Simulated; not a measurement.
# Ni3Sn4: one candidate structure, part 2 of 2

Where does Ni3Sn4 go from the start given, structure reported for this formula (C2/m, No. 12)?

DFT PBE, scalar-relativistic, plane waves, PAW.

### Step 3. The relaxation

File input.yaml:

```yaml
crystal:
  lattice:
    - [6.107, -2.03, 0.0]
    - [6.107, 2.03, 0.0]
    - [-1.35078, 0.0, 5.04117]
  atoms:
    - { symbol: Ni, position: [0.0, 0.0, 0.0] }
    - { symbol: Ni, position: [0.2147, 0.2147, 0.3369] }
    - { symbol: Ni, position: [0.7853, 0.7853, 0.6631] }
    - { symbol: Sn, position: [0.1718, 0.1718, 0.8123] }
    - { symbol: Sn, position: [0.8282, 0.8282, 0.1877] }
    - { symbol: Sn, position: [0.4286, 0.4286, 0.6864] }
    - { symbol: Sn, position: [0.5714, 0.5714, 0.3136] }
basis:
  ecutwfc: 420
kpoints:
  mp_grid: { grid: [10, 10, 8] }
hamiltonian:
  xc: pbe
scf:
  occupations: { method: gaussian, width: 0.1 }
output:
  forces: true
  stress: true
  eigenvalues: true
relax:
  adjacent_minimum: "off"
  f_tol: 0.01
  max_steps: 80
  cell: { stress_tol: 0.05 }
```

Run with:

```
> dft run input.yaml --threads 4 --pin off --max-ram 10240MiB --backend cpu --events-out ev --progress --plain --runs-dir out
```

What it wrote:

```text
Warning: RAYON_NUM_THREADS=4 ignored (pool sized by the plan → 4); use --threads N
Engine: dft, aarch64-unknown-linux-gnu
Pseudopotentials: kind: paw
Pseudopotential: Ni, paw, valence charge 18, recommended cutoff 420 eV (normal), Ni.paw
Pseudopotential: Sn, paw, valence charge 14, recommended cutoff 420 eV (normal), Sn.paw
Functional definition: PBE
  parameter kappa = 0.804
  parameter beta = 0.06672455060314922
  exchange = pbe_x(kappa = kappa, mu = beta*pi^2/3)
  correlation = pbe_c(beta = beta)
Crystal: 7 atoms, lattice volume = 124.993 Å³
Basis set: ecut = 420 eV, 2445 PW (Γ), exchange–correlation on 90×90×72 points (8 copies of the dense FFT grid, shifted against one another)
Bands: 66, of which v1, the nominal top of the filled ones, is band 55 counted from 1 (54 counted from 0)
Symmetry: 4 space group operations
Space group: C2/m (ITA 12), of the structure as read, at distance tolerance 5.0e-5 Å
k-points: 227 of 800
Non-local potential: Ni, projectors of the file, l = 0: 3, l = 1: 2, l = 2: 3, l = 3: 1
Non-local potential: Sn, projectors of the file, l = 0: 2, l = 1: 2, l = 2: 2, l = 3: 2
PAW form: soft (Blöchl's): semilocal exchange-correlation on the pseudo side does not see the compensation charge
PAW one-centre angular grid: Ni, 590 points (default); XC on 64 Gauss nodes
PAW one-centre angular grid: Sn, 590 points (default); XC on 64 Gauss nodes
Initial density: superposition of atomic densities (neutral atoms: chi_scale 0, normalization atom), corrected by the library's trained network
Initial wavefunctions: pseudopotential atomic-orbital guess
Functional: x = pbe(κ = 0.804, μ = 0.2195149727645171), c = pbe(β = 0.06672455060314922)
SCF iter   1: F=—  HF=-41617.513439 eV  |F-HF|=—  |Δ(HF+E_count)|=         —  Δρ=6.57e-3  dr2=4.71e-2  ethr=1.77e-3  ⟨swp⟩=6.1  Hψ=59235  notcnv=0  defer=245
preconditioner: auto → Kerker (q_TF=auto, 2.671 Å⁻¹)  [metal: Δε(μ)=0.006 eV  Ē_g=15.470 eV  σ=0.100 eV  W_gap=0.03  n_scr=36 (ndim 8)  ℏωp=30.8 eV  f_vac=0.001  D(μ)=2.93/eV (n_scr^D=16)]
SCF iter   2: F=—  HF=-41617.510499 eV  |F-HF|=—  |Δ(HF+E_count)|=   2.94e-3  Δρ=2.38e-3  dr2=9.27e-3  ethr=4.28e-5  ⟨swp⟩=1.4  Hψ=17552  notcnv=0  defer=294
SCF iter   3: F=—  HF=-41617.509757 eV  |F-HF|=—  |Δ(HF+E_count)|=   7.42e-4  Δρ=8.43e-4  dr2=1.71e-3  ethr=8.43e-6  ⟨swp⟩=1.0  Hψ=14078  notcnv=0  defer=294
SCF iter   4: F=—  HF=-41617.509602 eV  |F-HF|=—  |Δ(HF+E_count)|=   1.54e-4  Δρ=2.15e-4  dr2=7.95e-5  ethr=1.55e-6  ⟨swp⟩=1.7  Hψ=17053  notcnv=0  defer=294
SCF iter   5: F=—  HF=-41617.509630 eV  |F-HF|=—  |Δ(HF+E_count)|=   2.72e-5  Δρ=5.35e-5  dr2=3.78e-6  ethr=7.23e-8  ⟨swp⟩=2.0  Hψ=24371  notcnv=0  defer=294
SCF iter   6: F=—  HF=-41617.509630 eV  |F-HF|=—  |Δ(HF+E_count)|=   4.47e-9  Δρ=2.94e-5  dr2=1.42e-6  ethr=3.44e-9  ⟨swp⟩=2.0  Hψ=20044  notcnv=0  defer=294
SCF iter   7: F=—  HF=-41617.509630 eV  |F-HF|=—  |Δ(HF+E_count)|=   8.75e-8  Δρ=1.57e-5  dr2=2.24e-7  ethr=1.29e-9  ⟨swp⟩=2.0  Hψ=20239  notcnv=0  defer=294
SCF iter   8: F=-41617.509630 eV  HF=-41617.509630 eV  |F-HF|=7.09e-9  |Δ(HF+E_count)|=   1.40e-8  Δρ=3.54e-6  dr2=1.95e-8  ethr=9.09e-11  ⟨swp⟩=9.5  Hψ=70269  notcnv=0
SCF 1 converged in 8 iterations: F = -41617.509630 eV  dr2 = 1.95e-8
relax step   1: F+E_penalty+E_count = -41617.50962960 eV  Δ(F+E_penalty+E_count) = +0.000e0 eV  max|allowed force component| = 4.732e-2 eV/Å  Δτ_max = 0.0000 Å  P = +2.893 GPa  Ω = 124.993 Å³  (8 SCF iters, dr2 threshold 1.00e-7 eV, accepted)
Crystal: 7 atoms, lattice volume = 130.350 Å³
Basis set: ecut = 420 eV, 2529 PW (Γ), exchange–correlation on 90×90×72 points (8 copies of the dense FFT grid, shifted against one another)
Initial density: handed on by an earlier stage of this run
Initial wavefunctions: those handed on with the density
iter 1 solved again at ethr=5.60e-5 eV; its pass at ethr=3.10e-3 eV (dr2=6.16e-2 eV) is discarded
SCF iter   1: F=—  HF=-41617.528567 eV  |F-HF|=—  |Δ(HF+E_count)|=         —  Δρ=5.91e-3  dr2=6.24e-2  ethr=5.60e-5  ⟨swp⟩=2.0  Hψ=65854  notcnv=0
preconditioner: auto → Kerker (q_TF=auto, 2.652 Å⁻¹)  [metal: Δε(μ)=0.005 eV  Ē_g=15.267 eV  σ=0.100 eV  W_gap=0.03  n_scr=36 (ndim 8)  ℏωp=30.2 eV  f_vac=0.002  D(μ)=3.28/eV (n_scr^D=22)]
SCF iter   2: F=—  HF=-41617.523017 eV  |F-HF|=—  |Δ(HF+E_count)|=   5.55e-3  Δρ=2.95e-3  dr2=2.19e-2  ethr=5.60e-5  ⟨swp⟩=1.0  Hψ=14982  notcnv=0
SCF iter   3: F=—  HF=-41617.519435 eV  |F-HF|=—  |Δ(HF+E_count)|=   3.58e-3  Δρ=9.58e-4  dr2=2.35e-3  ethr=1.99e-5  ⟨swp⟩=1.1  Hψ=15016  notcnv=0
SCF iter   4: F=—  HF=-41617.519177 eV  |F-HF|=—  |Δ(HF+E_count)|=   2.59e-4  Δρ=4.21e-4  dr2=1.74e-4  ethr=2.13e-6  ⟨swp⟩=2.0  Hψ=19302  notcnv=0
SCF iter   5: F=—  HF=-41617.519212 eV  |F-HF|=—  |Δ(HF+E_count)|=   3.50e-5  Δρ=9.36e-5  dr2=1.82e-5  ethr=1.58e-7  ⟨swp⟩=2.4  Hψ=25381  notcnv=0
SCF iter   6: F=—  HF=-41617.519211 eV  |F-HF|=—  |Δ(HF+E_count)|=   4.43e-7  Δρ=3.75e-5  dr2=3.34e-6  ethr=1.65e-8  ⟨swp⟩=2.0  Hψ=24451  notcnv=0
SCF iter   7: F=-41617.519211 eV  HF=-41617.519211 eV  |F-HF|=1.27e-7  |Δ(HF+E_count)|=   9.16e-8  Δρ=1.32e-5  dr2=3.23e-7  ethr=6.36e-10  ⟨swp⟩=7.3  Hψ=71237  notcnv=0
SCF 2 converged in 7 iterations: F = -41617.519211 eV  dr2 = 3.23e-7
relax step   2: F+E_penalty+E_count = -41617.51921108 eV  Δ(F+E_penalty+E_count) = -9.581e-3 eV  max|allowed force component| = 2.391e-1 eV/Å  Δτ_max = 0.0527 Å  P = -1.185 GPa  Ω = 130.350 Å³  energy of the carried Pulay correction = -2.585e-3 eV  (7 SCF iters, dr2 threshold 7.00e-7 eV, accepted)
Crystal: 7 atoms, lattice volume = 128.555 Å³
Basis set: ecut = 420 eV, 2501 PW (Γ), exchange–correlation on 90×90×72 points (8 copies of the dense FFT grid, shifted against one another)
iter 1 solved again at ethr=4.90e-6 eV; its pass at ethr=3.10e-3 eV (dr2=5.39e-3 eV) is discarded
SCF iter   1: F=—  HF=-41617.540118 eV  |F-HF|=—  |Δ(HF+E_count)|=         —  Δρ=2.16e-3  dr2=5.56e-3  ethr=4.90e-6  ⟨swp⟩=2.0  Hψ=65036  notcnv=0
preconditioner: auto → Kerker (q_TF=auto, 2.658 Å⁻¹)  [metal: Δε(μ)=0.007 eV  Ē_g=15.316 eV  σ=0.100 eV  W_gap=0.04  n_scr=36 (ndim 8)  ℏωp=30.4 eV  f_vac=0.001  D(μ)=3.08/eV (n_scr^D=16)]
SCF iter   2: F=—  HF=-41617.539455 eV  |F-HF|=—  |Δ(HF+E_count)|=   6.63e-4  Δρ=1.10e-3  dr2=1.88e-3  ethr=4.90e-6  ⟨swp⟩=1.0  Hψ=14982  notcnv=0
SCF iter   3: F=—  HF=-41617.539163 eV  |F-HF|=—  |Δ(HF+E_count)|=   2.92e-4  Δρ=2.95e-4  dr2=2.11e-4  ethr=1.71e-6  ⟨swp⟩=1.3  Hψ=16902  notcnv=0
SCF iter   4: F=—  HF=-41617.539177 eV  |F-HF|=—  |Δ(HF+E_count)|=   1.37e-5  Δρ=1.32e-4  dr2=1.70e-5  ethr=1.92e-7  ⟨swp⟩=1.9  Hψ=18172  notcnv=0
SCF iter   5: F=—  HF=-41617.539176 eV  |F-HF|=—  |Δ(HF+E_count)|=   1.41e-6  Δρ=4.28e-5  dr2=2.73e-6  ethr=1.54e-8  ⟨swp⟩=2.2  Hψ=23990  notcnv=0
SCF iter   6: F=-41617.539175 eV  HF=-41617.539175 eV  |F-HF|=9.03e-8  |Δ(HF+E_count)|=   1.94e-7  Δρ=1.35e-5  dr2=4.18e-7  ethr=6.36e-10  ⟨swp⟩=6.8  Hψ=67224  notcnv=0
SCF 3 converged in 6 iterations: F = -41617.539175 eV  dr2 = 4.18e-7
relax step   3: F+E_penalty+E_count = -41617.53917533 eV  Δ(F+E_penalty+E_count) = -1.996e-2 eV  max|allowed force component| = 3.927e-2 eV/Å  Δτ_max = 0.0349 Å  P = -0.055 GPa  Ω = 128.555 Å³  energy of the carried Pulay correction = -1.731e-3 eV  (6 SCF iters, dr2 threshold 7.00e-7 eV, accepted)
[... 11 lines left out ...]
relax step   4: F+E_penalty+E_count = -41617.53998897 eV  Δ(F+E_penalty+E_count) = -8.136e-4 eV  max|allowed force component| = 1.290e-2 eV/Å  Δτ_max = 0.0069 Å  P = -0.013 GPa  Ω = 128.437 Å³  energy of the carried Pulay correction = -1.674e-3 eV  (6 SCF iters, dr2 threshold 9.64e-8 eV, accepted)
[... 10 lines left out ...]
relax step   5: F+E_penalty+E_count = -41617.54013039 eV  Δ(F+E_penalty+E_count) = -1.414e-4 eV  max|allowed force component| = 1.075e-2 eV/Å  Δτ_max = 0.0043 Å  P = +0.012 GPa  Ω = 128.428 Å³  energy of the carried Pulay correction = -1.670e-3 eV  (6 SCF iters, dr2 threshold 3.52e-8 eV, accepted)
[... 10 lines left out ...]
relax step   6: F+E_penalty+E_count = -41617.54019272 eV  Δ(F+E_penalty+E_count) = -6.234e-5 eV  max|allowed force component| = 5.029e-3 eV/Å  Δτ_max = 0.0028 Å  P = +0.004 GPa  Ω = 128.434 Å³  energy of the carried Pulay correction = -1.673e-3 eV  (6 SCF iters, dr2 threshold 1.45e-8 eV, accepted)
Initial wavefunctions: pseudopotential atomic-orbital guess (no wavefunctions were taken with the density)
iter 1 solved again at ethr=7.52e-8 eV; its pass at ethr=3.10e-3 eV (dr2=8.27e-5 eV) is discarded
SCF iter   1: F=—  HF=-41617.540600 eV  |F-HF|=—  |Δ(HF+E_count)|=         —  Δρ=4.14e-4  dr2=4.82e-6  ethr=7.52e-8  ⟨swp⟩=3.2  Hψ=101264  notcnv=0
preconditioner: auto → Kerker (q_TF=auto, 2.659 Å⁻¹)  [metal: Δε(μ)=0.001 eV  Ē_g=15.325 eV  σ=0.100 eV  W_gap=0.00  n_scr=36 (ndim 8)  ℏωp=30.4 eV  f_vac=0.001  D(μ)=3.06/eV (n_scr^D=16)]
SCF iter   2: F=—  HF=-41617.541489 eV  |F-HF|=—  |Δ(HF+E_count)|=   8.89e-4  Δρ=2.11e-4  dr2=1.51e-6  ethr=4.38e-9  ⟨swp⟩=2.2  Hψ=18851  notcnv=0
SCF iter   3: F=—  HF=-41617.541783 eV  |F-HF|=—  |Δ(HF+E_count)|=   2.94e-4  Δρ=1.30e-5  dr2=2.75e-8  ethr=1.38e-9  ⟨swp⟩=1.0  Hψ=14982  notcnv=0
SCF iter   4: F=—  HF=-41617.541783 eV  |F-HF|=—  |Δ(HF+E_count)|=   8.30e-7  Δρ=1.65e-6  dr2=1.31e-9  ethr=2.50e-11  ⟨swp⟩=2.1  Hψ=21273  notcnv=0
SCF iter   5: F=—  HF=-41617.541783 eV  |F-HF|=—  |Δ(HF+E_count)|=   6.11e-9  Δρ=1.04e-6  dr2=1.02e-9  ethr=1.19e-12  ⟨swp⟩=2.0  Hψ=27466  notcnv=0
SCF iter   6: F=-41617.541783 eV  HF=-41617.541783 eV  |F-HF|=1.46e-11  |Δ(HF+E_count)|=   1.28e-9  Δρ=9.66e-8  dr2=1.65e-11  ethr=1.00e-12  ⟨swp⟩=4.1  Hψ=60104  notcnv=0
SCF 7 converged in 6 iterations: F = -41617.541783 eV  dr2 = 1.65e-11
relax step   7: F+E_penalty+E_count = -41617.54178346 eV  Δ(F+E_penalty+E_count) = -1.591e-3 eV  max|allowed force component| = 5.112e-3 eV/Å  Δτ_max = 0.0000 Å  P = -0.004 GPa  Ω = 128.434 Å³  stress off target by 1.16e-2 GPa  SCF on the basis re-selected at this cell (its energy is not comparable with the rows above)  (6 SCF iters)
basis re-selected at this cell: Δ(F+E_penalty+E_count) = -1.591e-3 eV, ΔP = -0.008 GPa vs the last step (what re-selecting the basis moved, of the pressure what is left beyond the Pulay correction that the steps carried, after the strain that the cell walked since its last selection, with what the two solves' SCF thresholds leave and, on support functions, any second-order correction that the steps lacked; it is no measure of the basis error at this ecutwfc). This SCF's stress stands 1.16e-2 GPa from its target on what of the cell is left free (relax.cell.stress_tol is 5.00e-2 GPa) and its largest allowed force component is 5.11e-3 eV/Å (relax.f_tol is 1.00e-2 eV/Å): within both
SCF converged after 6 iterations
Free energy (F): -41617.541783 eV
Harris-Foulkes:  -41617.541783 eV  (|F-HF|=1.46e-11)
Internal energy: -41617.526503 eV  (E = F + TS)
E sigma→0 (E₀):  -41617.534143 eV
Entropy (-TS):   -0.015281 eV (-2.183 meV/atom)
Fermi energy:    13.940044 eV
--- Per-component energies (eV) ---
  E_band       = -1224.120203
  E_kinetic    = 1605.164203
  E_local      = -16423.237250  (includes V_loc(G=0)·N_el)
  E_nonlocal   = 1793.512164
  E_hartree    = 7775.326515
  E_xc         = -1783.714188
  E_vxc        = -712.045444  (∫ρ·V_xc dr)
  E_paw        = -21457.891962  (= ΣΔE_a)
  E_vpaw       = -3038.168352  (= ΣTr[D̂ρ^β])
  E_aug_tail   = 0.001532  (compensation charges beyond the density's cutoff)
  E_ewald      = -13126.687516
  E_smearing   = -0.015281  (= −TS)
  E_closure    = -0.000000  (closes the sum)
  Σ components = -41617.541783   (vs F -41617.541783, Δ=0.00e0)
--- Forces (eV/Å), atoms counted from 1 ---
  atom   1  Ni     0.00000000     0.00000000     0.00000000
  atom   2  Ni    -0.00187852     0.00000000    -0.00511207
  atom   3  Ni     0.00187852     0.00000000     0.00511207
  atom   4  Sn    -0.00003201     0.00000000     0.00027436
  atom   5  Sn     0.00003201     0.00000000    -0.00027436
  atom   6  Sn     0.00164972     0.00000000     0.00122663
  atom   7  Sn    -0.00164972     0.00000000    -0.00122663
  max |Σ_I F_I| component: 8.67e-19 eV/Å
--- Stress (GPa, compression-positive) ---
       -0.010455       0.000000       0.004253
        0.000000      -0.007945       0.000000
        0.004253       0.000000       0.004909
  P = ⅓ Tr σ = -0.0045 GPa (-0.045 kbar)
--- Band table (eV; the first three rows and the last of 227) ---
  k-point 0: bands = ["-89.1230", "-89.0685", "-89.0642", "-49.6030", "-49.5322", "-49.5318", "-49.5240", "-49.4855", "-49.4828", "-49.4558", "-49.4546", "-49.4443", "-7.5442", "-7.4911", "-7.4790", "-7.4323", "-7.4298", "-7.4297", "-7.4078", "-7.3852", "-7.3782", "-7.3580", "-7.3568", "-7.3385", "-7.3332", "-7.3282", "-7.3092", "-7.2956", "-7.2914", "-7.2806", "-7.2718", "-7.2633", "2.5957", "6.6413", "6.7293", "7.7140", "9.0283", "9.9313", "10.5845", "11.0958", "11.3221", "11.4318", "11.4325", "11.5687", "11.8770", "11.8951", "12.3398", "12.4711", "12.5564", "12.5592", "12.5847", "12.7464", "13.1835", "13.6438", "13.7368", "14.4883", "14.6863", "15.6953", "18.0306", "18.1100", "18.3869", "18.5484", "19.1906", "19.7790", "19.8144", "20.5731"]
  k-point 1: bands = ["-89.1230", "-89.0685", "-89.0642", "-49.6030", "-49.5322", "-49.5318", "-49.5240", "-49.4855", "-49.4829", "-49.4558", "-49.4542", "-49.4447", "-7.5441", "-7.4951", "-7.4781", "-7.4321", "-7.4278", "-7.4230", "-7.4041", "-7.3824", "-7.3816", "-7.3599", "-7.3575", "-7.3516", "-7.3334", "-7.3288", "-7.3100", "-7.2928", "-7.2892", "-7.2842", "-7.2650", "-7.2613", "2.6905", "6.3654", "6.8939", "7.3406", "9.2208", "9.7704", "10.9310", "11.0316", "11.3732", "11.4448", "11.4506", "11.6360", "11.8423", "11.8915", "12.3082", "12.4216", "12.5015", "12.5552", "12.6352", "12.8910", "13.1681", "13.7428", "14.0072", "14.3869", "14.6440", "15.8785", "17.3609", "17.5444", "18.4459", "18.8804", "19.3192", "19.4383", "20.2191", "20.5912"]
  k-point 2: bands = ["-89.1230", "-89.0685", "-89.0642", "-49.6030", "-49.5322", "-49.5319", "-49.5241", "-49.4855", "-49.4830", "-49.4558", "-49.4530", "-49.4456", "-7.5424", "-7.5007", "-7.4775", "-7.4305", "-7.4245", "-7.4076", "-7.4020", "-7.3891", "-7.3832", "-7.3607", "-7.3586", "-7.3575", "-7.3511", "-7.3316", "-7.3036", "-7.2912", "-7.2862", "-7.2821", "-7.2604", "-7.2576", "2.9742", "5.7944", "6.4437", "7.7726", "8.7927", "10.0371", "10.9218", "11.1926", "11.3582", "11.4690", "11.5063", "11.6702", "11.8790", "11.8987", "12.2656", "12.2736", "12.4137", "12.5973", "12.7464", "13.0903", "13.5126", "13.8265", "13.9826", "14.8969", "15.0596", "16.2267", "16.6331", "17.1432", "17.6735", "18.3262", "18.6822", "19.8629", "20.5038", "21.0420"]
  k-point 226: bands = ["-89.1230", "-89.0685", "-89.0642", "-49.6030", "-49.5322", "-49.5318", "-49.5241", "-49.4855", "-49.4828", "-49.4558", "-49.4546", "-49.4443", "-7.5461", "-7.4836", "-7.4786", "-7.4604", "-7.4213", "-7.4201", "-7.4107", "-7.3935", "-7.3916", "-7.3549", "-7.3535", "-7.3457", "-7.3283", "-7.3170", "-7.3037", "-7.2933", "-7.2901", "-7.2886", "-7.2701", "-7.2397", "4.3788", "4.6456", "5.5981", "6.1063", "10.2020", "10.6606", "11.2071", "11.3227", "11.4209", "11.4838", "11.5792", "11.8350", "12.0230", "12.0359", "12.1108", "12.2209", "12.4554", "12.5422", "12.5430", "13.0364", "14.5096", "14.6739", "14.6975", "14.7033", "15.1770", "15.9670", "16.7305", "17.0936", "17.5907", "18.2149", "19.1649", "19.2157", "19.7044", "20.1750"]
--- Relaxed structure (6 steps of the walk, 6 accepted, 1 SCFs on fresh bases) ---
  F+E_penalty+E_count = -41617.54178346 eV   max|allowed force component| = 5.112e-3 eV/Å   (the final SCF, on the basis selected at the relaxed cell)
  cell:  # Å, volume = 128.4342 Å³
    - [6.154418479281827, -2.0508216759528755, -0.010837007572433525]
    - [6.154418479281827, 2.0508216759528755, -0.010837007572433518]
    - [-1.3702139497147916, 1.0904795863976133e-17, 5.090280834589555]
  atoms:
    - { symbol: Ni, position: [1.2342422620465852e-34, -1.4764262029600799e-34, -3.8204026930003056e-35] }
    - { symbol: Ni, position: [0.2160659838038291, 0.2160659838038291, 0.3360613895661458] }
    - { symbol: Ni, position: [0.7839340161961711, 0.7839340161961711, 0.6639386104338539] }
    - { symbol: Sn, position: [0.17149470001632994, 0.17149470001632994, 0.8118637330261864] }
    - { symbol: Sn, position: [0.8285052999836701, 0.8285052999836701, 0.18813626697381333] }
    - { symbol: Sn, position: [0.4274887386466069, 0.4274887386466069, 0.6869538207322345] }
    - { symbol: Sn, position: [0.572511261353393, 0.572511261353393, 0.31304617926776523] }
```

Wall time 3.5 min (4 threads of Arm Neoverse V1, shared host); peak memory 1.5 GiB.

Relaxation path:

```csv
step,energy from step 1 (eV/cell),largest force component (eV/Å),pressure (GPa),volume (Å³)
1,0.0000,0.0473,2.89,124.99
2,-0.0096,0.2391,-1.18,130.35
3,-0.0295,0.0393,-0.05,128.56
4,-0.0304,0.0129,-0.01,128.44
5,-0.0305,0.0108,0.01,128.43
6,-0.0306,0.0050,0.00,128.43
7,-0.0322,0.0051,0.00,128.43
```

Step 1 is the start. Step 7 repeats the geometry before it on a plane-wave basis chosen anew for that cell, so its energy need not be comparable with the rows above.

Lengths and angles in the start's conventional setting:

|  | before | after | change |
| --- | --- | --- | --- |
| a (Å) | 12.214 | 12.309 | +0.8 % |
| b (Å) | 4.060 | 4.102 | +1.0 % |
| c (Å) | 5.219 | 5.271 | +1.0 % |
| β (°) | 105.00 | 105.17 | +0.2 % |
| volume (Å³/atom) | 17.86 | 18.35 | +2.8 % |
| shortest distance (Å) | 2.535 | 2.556 | +0.8 % |
| space group (0.01 Å) | C2/m | C2/m | same |

The run keeps the 4 symmetry operations of the start, so it could not have lowered the symmetry.

### Step 4. Results

What follows sums up all 2 parts. Changes of volume or cell count from the first structure of part 1.

Formation energies count from the elements, computed with the same settings in runs not shown here.

```
                          quantity                                                                        value
               cell (conventional)  a = 12.309 Å, b = 4.102 Å, c = 5.271 Å, α = 90.00°, β = 105.17°, γ = 90.00°
                       space group                                                                C2/m (No. 12)
                            volume                                                                18.35 Å³/atom
                   gap on the mesh                                                                 none (metal)
formation energy from the elements                                                               -0.217 eV/atom
```

In words: The space group stayed C2/m, and from the first guess the volume went from 17.86 to 18.35 Å³/atom. With -0.22 eV/atom it lies under the elements, which doesn't yet make it stable against other compounds of them. A spin-polarised run here lost its starting moments, which speaks against magnetism, though one start doesn't rule it out.
